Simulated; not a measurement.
# MoNH+ (octet): correlated methods under varied settings

What do other methods and options give for MoNH+ (octet) at this geometry, and how long do they take?

Method: the settings change from run to run; program: unnamed code, Gaussian basis.

21 further runs of the same task are left out: 3 for a known fault of the program, 7 that didn't finish, 11 set aside as unsound or not needed. Runs told in other sessions of the task aren't counted.

### Step 1. The system

The geometry is a PBE0/def2-TZVP stationary point (not a proven minimum) of the parent state, kept for this charge and spin. No spin-orbit coupling is included. Elements past krypton take def2 core potentials.

3 atoms, charge 1, spin multiplicity 8.

Atoms are counted from 1 here; the program's logs count them from 0.

Bond lengths: Mo1–N2 2.057 Å, N2–H3 1.028 Å. Angles: Mo1–N2–H3 115.2°.

As a file:

```xyz
3

Mo    0.0000    0.0108    0.2823
N     0.0000   -0.1292   -1.7704
H     0.0000    0.7698   -2.2699
```

### Step 2. MP2 on ROHF/def2-SVP

Contents of in.yaml:

```yaml
crystal:
  periodic: [false, false, false]
  atoms:
    - {symbol: Mo, position_ang: [0.000000, 0.010781, 0.282315]}
    - {symbol: N, position_ang: [0.000000, -0.129244, -1.770393]}
    - {symbol: H, position_ang: [0.000000, 0.769802, -2.269895]}
basis:
  gaussian: {orbitals: def2-SVP}
total_charge: 1
magnetization: {spin_polarized: false, initial_magnetization: 7}
correlation: {method: mp2, electrons: valence}
```

Command:

```console
$ dft run in.yaml --threads 1 --pin off --events-out ev --progress --plain --max-ram 2393MiB
```

The log of the run:

```text
Functional definition: HF
  name "HF"
  cite "Fock, Z. Phys. 61, 126 (1930) doi:10.1007/BF01340294"
  parent pbe
  exchange = exact_x
  correlation = 0
522 factors; integrals over basis functions are off by at most 7.2e-4 eV
mean field evaluation 1: about -3324.1367 eV, gradient 1.8e1 eV
mean field evaluation 2: about -3324.2647 eV, gradient 1.8e1 eV
mean field evaluation 4: about -3325.3692 eV, gradient 2.7e0 eV
mean field evaluation 8: about -3325.4169 eV, gradient 4.9e-1 eV
mean field evaluation 16: about -3325.4230 eV, gradient 5.0e-6 eV
mean field -3325.42298197 eV, -122.2070405348 hartree, gradient 5.0e-6 eV, S^2 15.750000; 0 other end points of the search recorded, 0 dependent functions left out
1 core orbitals not correlated: weight in the atoms' cores, before any rotation towards them, 1.000 or more for the frozen orbitals, at most 0.000 for the correlated occupied ones
reference -3325.42298197 eV, -122.2070405348 hartree; 13, 6 occupied and 36, 43 virtual orbitals, 522 factors
second order -8.16696479 eV of doubles, -0.14425703 eV of singles
Total energy: -3333.73420379 eV, -122.5124723031 hartree
```

Wall time 0.57 s (1 thread of Arm Neoverse V1, shared host).

### Step 3. MP2 on ROHF/def2-SVP

Changes to in.yaml since step 2:

```diff
@@ -11 +11,3 @@
 correlation: {method: mp2, electrons: valence}
+scf: {lower_state_search: light}
+output: {forces: true}
```

The command is unchanged.

The log of the run, cut to the lines that bear on the results:

```text
Functional definition: HF
  name "HF"
  cite "Fock, Z. Phys. 61, 126 (1930) doi:10.1007/BF01340294"
  parent pbe
[...]
522 factors; integrals over basis functions are off by at most 7.2e-4 eV
[...]
mean field -3325.42298197 eV, -122.2070405348 hartree, gradient 5.0e-6 eV, S^2 15.750000; 0 other end points of the search recorded, 0 dependent functions left out
1 core orbitals not correlated: weight in the atoms' cores, before any rotation towards them, 1.000 or more for the frozen orbitals, at most 0.000 for the correlated occupied ones
reference -3325.42298197 eV, -122.2070405348 hartree; 13, 6 occupied and 36, 43 virtual orbitals, 522 factors
second order -8.16696479 eV of doubles, -0.14425703 eV of singles
[...]
Total energy: -3333.73420379 eV, -122.5124723031 hartree
Atom 0 at     0.000000     0.010781     0.282315 Å, force     0.000000    -0.219919     3.802746 eV/Å
Atom 1 at     0.000000    -0.129244    -1.770393 Å, force    -0.000000     0.301174    -2.753497 eV/Å
Atom 2 at     0.000000     0.769802    -2.269895 Å, force     0.000000    -0.081255    -1.049250 eV/Å
Dipole moment:    -0.000000     0.213607    -0.259336 e Å
```

It took 1 s on 1 thread of Arm Neoverse V1, shared host.

### Step 4. CCSD(T) on ROHF/def2-SVP

Changes to in.yaml since step 3:

```diff
@@ -10,4 +10,4 @@
 magnetization: {spin_polarized: false, initial_magnetization: 7}
-correlation: {method: mp2, electrons: valence}
-scf: {lower_state_search: light}
-output: {forces: true}
+correlation: {method: ccsd_t, electrons: outside_noble_gas}
+accuracy: high
+scf: {lower_state_search: full}
```

Launched as before.

The log of the run, cut to the lines that bear on the results:

```text
Functional definition: HF
  name "HF"
  cite "Fock, Z. Phys. 61, 126 (1930) doi:10.1007/BF01340294"
  parent pbe
[...]
1052 factors; integrals over basis functions are off by at most 2.8e-9 eV
[...]
mean field -3325.42310187 eV, -122.2070449410 hartree, gradient 2.8e-8 eV, S^2 15.750000; 9 other end points of the search recorded, 0 dependent functions left out
[...]
determinant -3325.42310187 eV, -122.2070449410 hartree, with singles and doubles -3330.40222415 eV, -122.3900243099 hartree
determinant -3323.30570625 eV, -122.1292320871 hartree, with singles and doubles -3328.11496228 eV, -122.3059689863 hartree
determinant -3323.18372908 eV, -122.1247495088 hartree, with singles and doubles -3327.93430182 eV, -122.2993298369 hartree
5 core orbitals not correlated: weight in the atoms' cores, before any rotation towards them, 0.997 or more for the frozen orbitals, at most 0.002 for the correlated occupied ones
reference -3325.42310187 eV, -122.2070449410 hartree; 9, 2 occupied and 36, 43 virtual orbitals, 1052 factors
second order -4.20197337 eV of doubles, -0.10363613 eV of singles
cycle   1  -4.97936254 eV  change   -2.4e-4 eV  update   5.2e-4
[...]
cycle  21  -4.97957064 eV  change   8.4e-10 eV  update   1.2e-9
perturbative correction -0.08031677 eV, -0.0029515869 hartree
Total energy: -3330.48298928 eV, -122.3929923737 hartree
```

It took 7 s on 1 thread of Arm Neoverse V1, shared host.

From the report: correlation -5.0599 eV; T1 0.015; largest double amplitude 0.03.

### Step 5. HF (UHF)/def2-mTZVP

Contents of in.yaml:

```yaml
crystal:
  periodic: [false, false, false]
  atoms:
    - {symbol: Mo, position_ang: [0.000000, 0.010781, 0.282315]}
    - {symbol: N, position_ang: [0.000000, -0.129244, -1.770393]}
    - {symbol: H, position_ang: [0.000000, 0.769802, -2.269895]}
basis:
  gaussian: {orbitals: def2-mTZVP}
total_charge: 1
magnetization: {spin_polarized: true, initial_magnetization: 7}
hamiltonian: {xc: hf}
output: {forces: true, orbitals: {seedname: orbitals}}
```

The command is unchanged.

The log of the run, cut to the lines that bear on the results:

```text
Functional definition: HF
  name "HF"
  cite "Fock, Z. Phys. 61, 126 (1930) doi:10.1007/BF01340294"
  parent pbe
[...]
570 factors; integrals over basis functions are off by at most 1.1e-3 eV
[...]
mean field -3327.90047075 eV, -122.2980865683 hartree, gradient 8.3e-5 eV, S^2 15.765230; 0 other end points of the search recorded, 0 dependent functions left out
[...]
reference -3327.90047075 eV, -122.2980865683 hartree; 14, 7 occupied and 41, 48 virtual orbitals, 570 factors
Total energy: -3327.90047075 eV, -122.2980865683 hartree
Atom 0 at     0.000000     0.010781     0.282315 Å, force     0.000000    -0.178004     4.591683 eV/Å
Atom 1 at     0.000000    -0.129244    -1.770393 Å, force     0.000000     0.948862    -3.898399 eV/Å
Atom 2 at     0.000000     0.769802    -2.269895 Å, force    -0.000000    -0.770858    -0.693284 eV/Å
Dipole moment:     0.000000     0.230097    -0.198084 e Å
```

It took 0.72 s on 1 thread of Arm Neoverse V1, shared host.

From the report: ⟨S²⟩ of the determinant 15.765 (pure octet: 15.75).

### Step 6. HF (ROHF)/def2-mTZVP

Changes to in.yaml since step 5:

```diff
@@ -9,4 +9,5 @@
 total_charge: 1
-magnetization: {spin_polarized: true, initial_magnetization: 7}
+magnetization: {spin_polarized: false, initial_magnetization: 7}
 hamiltonian: {xc: hf}
-output: {forces: true, orbitals: {seedname: orbitals}}
+scf: {lower_state_search: off}
+output: {orbitals: {seedname: orbitals}}
```

Launched as before.

The log of the run:

```text
Functional definition: HF
  name "HF"
  cite "Fock, Z. Phys. 61, 126 (1930) doi:10.1007/BF01340294"
  parent pbe
  exchange = exact_x
  correlation = 0
these checks for a lower state are left out or cut short: stability, starts, cluster_reference, orbital_swaps, neighbouring_geometries, increment
570 factors; integrals over basis functions are off by at most 1.1e-3 eV
mean field evaluation 1: about -3326.3976 eV, gradient 2.1e1 eV
mean field evaluation 2: about -3326.4111 eV, gradient 2.1e1 eV
mean field evaluation 4: about -3327.6051 eV, gradient 3.0e0 eV
mean field evaluation 8: about -3327.6534 eV, gradient 5.6e-1 eV
mean field evaluation 16: about -3327.6610 eV, gradient 2.8e-6 eV
mean field -3327.66100971 eV, -122.2892865371 hartree, gradient 2.8e-6 eV, S^2 15.750000; 0 other end points of the search recorded, 0 dependent functions left out
reference -3327.66100971 eV, -122.2892865371 hartree; 14, 7 occupied and 41, 48 virtual orbitals, 570 factors
Total energy: -3327.66100971 eV, -122.2892865371 hartree
Checks for a lower state left out: stability, starts, cluster_reference, orbital_swaps, neighbouring_geometries, increment
```

It took 0.48 s on 1 thread of Arm Neoverse V1, shared host.

### Step 7. The runs in one table

| level | correlated | functions | energy (eV) | time |
| --- | --- | --- | --- | --- |
| MP2 on ROHF/def2-SVP | valence | 50 | -3333.7342 | 0.57 s |
| MP2 on ROHF/def2-SVP | valence | 50 | -3333.7342 | 1 s |
| CCSD(T) on ROHF/def2-SVP | outside noble gas | 50 | -3330.4830 | 7 s |
| HF (UHF)/def2-mTZVP |  | 55 | -3327.9005 | 0.72 s |
| HF (ROHF)/def2-mTZVP |  | 55 | -3327.6610 | 0.48 s |

### Step 8. What came out

```
quantity                          value
    runs                              5
quickest   HF (ROHF)/def2-mTZVP, 0.48 s
 slowest  CCSD(T) on ROHF/def2-SVP, 7 s
```

In words: Total energies in different bases, with other cores or another treatment of relativity can't be set against each other. CCSD(T) on ROHF/def2-SVP took 15 times as long as HF (ROHF)/def2-mTZVP; the jobs differ in more than the method.
